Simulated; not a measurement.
# ClH₅NSi₂ radical: a spread of methods and bases, part 2 of 2

Gaussian basis; the settings change from run to run.

**7. PBE/6-31G***

This run has coordinates scaled by 0.92.

File in.yaml:

```yaml
crystal:
  periodic: [false, false, false]
  atoms:
    - {symbol: N, position_ang: [-0.866826, 1.281127, 0.607968]}
    - {symbol: Si, position_ang: [-0.319163, -0.179509, 0.869034]}
    - {symbol: Si, position_ang: [0.545646, -0.984907, -0.947064]}
    - {symbol: Cl, position_ang: [1.044089, 0.038279, 2.187447]}
    - {symbol: H, position_ang: [-0.894799, 1.901333, 1.297384]}
    - {symbol: H, position_ang: [-1.542034, 1.422649, -0.012136]}
    - {symbol: H, position_ang: [1.614549, -0.259892, -1.402999]}
    - {symbol: H, position_ang: [0.932769, -2.273977, -0.708831]}
    - {symbol: H, position_ang: [-0.432812, -0.987792, -1.906534]}
basis:
  gaussian: {orbitals: "6-31G*"}
magnetization: {spin_polarized: true, initial_magnetization: 1}
hamiltonian: {xc: {name: PBE}}
output: {forces: true}
```

Started as:

```console
dft run in.yaml --threads 4 --pin off --events-out ev --progress --plain --max-ram 10444MiB
```

Log (excerpt; [...] marks lines left out):

```text
Functional definition: PBE
  name "PBE"
  cite "Perdew, Burke & Ernzerhof, Phys. Rev. Lett. 77, 3865 (1996) doi:10.1103/PhysRevLett.77.3865"
  parent pbe
[...]
1039 factors; their error is unknown
[...]
mean field -29831.11146552 eV, -1096.2731261044 hartree, gradient 3.2e-5 eV, S^2 0.751726; 0 other end points of the search recorded, 0 dependent functions left out
[...]
reference -29831.11150328 eV, -1096.2731274919 hartree; 29, 28 occupied and 53, 54 virtual orbitals, 1039 factors
Total energy: -29831.11150328 eV, -1096.2731274919 hartree
Atom 0 at    -0.866826     1.281127     0.607968 Å, force     1.400946     1.429290    -1.337619 eV/Å
Atom 1 at    -0.319163    -0.179509     0.869034 Å, force    -1.896265    -5.352245    -0.024581 eV/Å
Atom 2 at     0.545646    -0.984907    -0.947064 Å, force    -0.190237     0.175919     0.468989 eV/Å
Atom 3 at     1.044089     0.038279     2.187447 Å, force     3.522252     0.384700     3.557456 eV/Å
Atom 4 at    -0.894799     1.901333     1.297384 Å, force    -0.141240     3.791763     3.969346 eV/Å
Atom 5 at    -1.542034     1.422649    -0.012136 Å, force    -3.933879     0.957776    -3.728464 eV/Å
Atom 6 at     1.614549    -0.259892    -1.402999 Å, force     2.480774     1.645790    -1.103712 eV/Å
Atom 7 at     0.932769    -2.273977    -0.708831 Å, force     0.941565    -3.004835     0.465833 eV/Å
Atom 8 at    -0.432812    -0.987792    -1.906534 Å, force    -2.183915    -0.028157    -2.267248 eV/Å
Dipole moment:    -0.345167     0.371176    -0.121506 e Å
```

Run time: 0.7 s. Hardware: 4 threads of Intel Xeon 6975P-C, shared host.

Largest force 5.678 eV/Å, dipole 2.50 D, ⟨S²⟩ 0.752.

**8. wB97X/def2-mTZVP**

This run has density fitting with def2-universal-jkfit.

File in.yaml:

```yaml
crystal:
  periodic: [false, false, false]
  atoms:
    - {symbol: N, position_ang: [-0.942202, 1.392529, 0.660835]}
    - {symbol: Si, position_ang: [-0.346916, -0.195119, 0.944602]}
    - {symbol: Si, position_ang: [0.593094, -1.070551, -1.029418]}
    - {symbol: Cl, position_ang: [1.134880, 0.041608, 2.377659]}
    - {symbol: H, position_ang: [-0.972607, 2.066667, 1.410200]}
    - {symbol: H, position_ang: [-1.676124, 1.546358, -0.013191]}
    - {symbol: H, position_ang: [1.754944, -0.282491, -1.524999]}
    - {symbol: H, position_ang: [1.013880, -2.471714, -0.770469]}
    - {symbol: H, position_ang: [-0.470448, -1.073687, -2.072320]}
basis:
  gaussian: {orbitals: def2-mTZVP, fitting: {mean_field: def2-universal-jkfit}}
magnetization: {spin_polarized: true, initial_magnetization: 1}
hamiltonian: {xc: {name: wB97X}}
```

The command is unchanged.

Log (excerpt; [...] marks lines left out):

```text
Functional definition: wB97X
  name "wB97X"
  cite "Chai & Head-Gordon, J. Chem. Phys. 128, 084106 (2008) doi:10.1063/1.2834918"
  cite "Becke, J. Chem. Phys. 107, 8554 (1997) doi:10.1063/1.475007"
[...]
  # The coefficients of nought are those of the uniform gas.
[...]
      + exact_x_lr(omega)
[...]
      + integral(e_c_pw_opposite_spin*poly(b97_u_opposite, 1, cos1, cos2, cos3, cos4))
551 factors; integrals over basis functions are off by at most 6.3e-1 eV
551 factors; integrals over basis functions are off by at most 3.8e-7 eV
[...]
mean field -29850.18808228 eV, -1096.9741788396 hartree, gradient 2.4e-5 eV, S^2 0.754241; 0 other end points of the search recorded, 0 dependent functions left out
reference -29850.18804826 eV, -1096.9741775892 hartree; 29, 28 occupied and 71, 72 virtual orbitals, 551 factors
Total energy: -29850.18804826 eV, -1096.9741775892 hartree
```

Wall time 2.1 s (4 threads of Intel Xeon 6975P-C, shared host).

⟨S²⟩ 0.754.

**9. PBE0/aug-cc-pVTZ**

Set apart from the defaults: restricted open-shell orbitals, atoms shaken by 0.03 Å, a point charge of 1.00 e beside it.

File in.yaml:

```yaml
crystal:
  periodic: [false, false, false]
  atoms:
    - {symbol: N, position_ang: [-0.965848, 1.313198, 0.717159]}
    - {symbol: Si, position_ang: [-0.315752, -0.252024, 0.965951]}
    - {symbol: Si, position_ang: [0.569457, -1.076611, -0.990724]}
    - {symbol: Cl, position_ang: [1.140556, -0.001495, 2.351092]}
    - {symbol: H, position_ang: [-1.068254, 2.104618, 1.430251]}
    - {symbol: H, position_ang: [-1.720186, 1.481157, -0.035513]}
    - {symbol: H, position_ang: [1.812760, -0.238918, -1.500582]}
    - {symbol: H, position_ang: [1.030779, -2.491391, -0.839842]}
    - {symbol: H, position_ang: [-0.479463, -1.077168, -2.009135]}
basis:
  gaussian: {orbitals: aug-cc-pVTZ, point_charges: [{charge: 1.00, position_ang: [5.752, -0.214, -0.705]}]}
magnetization: {spin_polarized: false, initial_magnetization: 1}
hamiltonian: {xc: {name: PBE0}}
```

Launched as before.

Log:

```text
Functional definition: PBE0
  name "PBE0"
  cite "Adamo & Barone, J. Chem. Phys. 110, 6158 (1999) doi:10.1063/1.478522"
  cite "Perdew, Burke & Ernzerhof, Phys. Rev. Lett. 77, 3865 (1996) doi:10.1103/PhysRevLett.77.3865"
  parent pbe
  parameter a = 0.25
  parameter kappa = 0.804
  parameter beta = 0.06672455060314922
  exchange = (1 - a)*pbe_x(kappa = kappa, mu = beta*pi^2/3) + a*exact_x
  correlation = pbe_c(beta = beta)
1609 factors; their error is unknown
mean field evaluation 1: about -29832.4186 eV, gradient 5.9e1 eV
mean field evaluation 2: about -29799.8144 eV, gradient 1.1e2 eV
mean field evaluation 4: about -29839.2791 eV, gradient 7.8e0 eV
mean field evaluation 8: about -29839.4634 eV, gradient 1.7e-1 eV
mean field evaluation 16: about -29839.5627 eV, gradient 2.9e-4 eV
mean field -29839.56269969 eV, -1096.5837032316 hartree, gradient 3.1e-5 eV, S^2 0.750000; 0 other end points of the search recorded, 0 dependent functions left out
reference -29839.56276262 eV, -1096.5837055442 hartree; 29, 28 occupied and 282, 283 virtual orbitals, 1609 factors
Total energy: -29839.56276262 eV, -1096.5837055442 hartree
```

Wall time 4.7 s (4 threads of Intel Xeon 6975P-C, shared host); peak memory 1 GiB.

**10. r2SCANh/def2-TZVP**

Set apart from the defaults: charge -1, multiplicity 1, a grid of angular degree 47, D3(BJ) dispersion.

File in.yaml:

```yaml
crystal:
  periodic: [false, false, false]
  atoms:
    - {symbol: N, position_ang: [-0.942202, 1.392529, 0.660835]}
    - {symbol: Si, position_ang: [-0.346916, -0.195119, 0.944602]}
    - {symbol: Si, position_ang: [0.593094, -1.070551, -1.029418]}
    - {symbol: Cl, position_ang: [1.134880, 0.041608, 2.377659]}
    - {symbol: H, position_ang: [-0.972607, 2.066667, 1.410200]}
    - {symbol: H, position_ang: [-1.676124, 1.546358, -0.013191]}
    - {symbol: H, position_ang: [1.754944, -0.282491, -1.524999]}
    - {symbol: H, position_ang: [1.013880, -2.471714, -0.770469]}
    - {symbol: H, position_ang: [-0.470448, -1.073687, -2.072320]}
basis:
  gaussian: {orbitals: def2-TZVP, final_grid: {core_spheres: 20, valence_spheres: 16, degree: 47}}
total_charge: -1
hamiltonian: {xc: {name: r2SCANh}, dispersion: d3bj}
output: {forces: true}
```

The command is unchanged.

Log (excerpt; [...] marks lines left out):

```text
Warning: the engine holds no damping parameters fitted to this dispersion correction and functional, so the run takes those fitted to r2scanh beside the three-body term, which d3bj leaves out (hamiltonian.dispersion, under Limitations)
Functional definition: r2SCANh
  name "r2SCANh"
  cite "Bursch, Neugebauer, Ehlert & Grimme, J. Chem. Phys. 156, 134105 (2022) doi:10.1063/5.0086040"
  cite "Furness, Kaplan, Ning, Perdew & Sun, J. Phys. Chem. Lett. 11, 8208 (2020) doi:10.1021/acs.jpclett.0c02405"
  cite "Furness, Kaplan, Ning, Perdew & Sun, J. Phys. Chem. Lett. 11, 9248 (2020) doi:10.1021/acs.jpclett.0c03077"
  parent r2scan
[...]
1135 factors; their error is unknown
[...]
mean field -29849.06655482 eV, -1096.9329634656 hartree, gradient 1.6e-5 eV, S^2 0.000000; 0 other end points of the search recorded, 0 dependent functions left out
[...]
reference -29849.06656669 eV, -1096.9329639019 hartree; 29, 29 occupied and 143, 143 virtual orbitals, 1135 factors
Total energy: -29849.14040148 eV, -1096.9356772804 hartree
Atom 0 at    -0.942202     1.392529     0.660835 Å, force     0.210844     2.081977    -0.498628 eV/Å
Atom 1 at    -0.346916    -0.195119     0.944602 Å, force    -2.453614    -3.011284     0.113596 eV/Å
Atom 2 at     0.593094    -1.070551    -1.029418 Å, force     0.274116     0.969855     0.743679 eV/Å
Atom 3 at     1.134880     0.041608     2.377659 Å, force     1.399837     0.602942     0.697583 eV/Å
Atom 4 at    -0.972607     2.066667     1.410200 Å, force    -0.047436    -0.120335    -0.117586 eV/Å
Atom 5 at    -1.676124     1.546358    -0.013191 Å, force     0.061462    -0.115099     0.196714 eV/Å
Atom 6 at     1.754944    -0.282491    -1.524999 Å, force     0.474163    -0.200197    -0.792615 eV/Å
Atom 7 at     1.013880    -2.471714    -0.770469 Å, force     0.075044    -0.128133    -0.141770 eV/Å
Atom 8 at    -0.470448    -1.073687    -2.072320 Å, force     0.005584    -0.079725    -0.200973 eV/Å
Dipole moment:    -0.003436     0.523257    -0.006137 e Å
```

It took 2.1 s on 4 threads of Intel Xeon 6975P-C, shared host.

Largest force 3.886 eV/Å.

**11. The runs in one table**

```tsv
level	charge	multiplicity	geometry	functions	energy (eV)	time
B3LYP5/def2-mTZVP	0	2	shaken	100	-29845.023	1.4 s
r2SCANh/def2-mTZVP	0	4	relaxed	100	-29841.524	9.5 s
r2SCAN0/STO-3G	0	2	scaled	37	-29508.969	0.75 s
revPBE/cc-pVTZ-DK	0	2	shaken	202	-29912.860	8 s
LC-wPBE/6-31G	0	4	relaxed	58	-29829.308	3 s
PBE/6-31G*	0	2	scaled	82	-29831.112	0.7 s
wB97X/def2-mTZVP	0	2	relaxed	100	-29850.188	2.1 s
PBE0/aug-cc-pVTZ	0	2	shaken, point charge	311	-29839.563	4.7 s
r2SCANh/def2-TZVP	-1	1	relaxed	172	-29849.140	2.1 s
```

**12. Outcome**

The summary covers parts 1 to 2.

| quantity | value |
| --- | --- |
| runs | 9 |
| quickest | PBE/6-31G*, 0.7 s |
| slowest | r2SCANh/def2-mTZVP, 9.5 s |

In words: The runs differ in state or geometry as well as level, so their energies can't be set against each other. Run time spans a factor of 14, from PBE/6-31G* to r2SCANh/def2-mTZVP. The jobs differ in tasks and options as well as level.
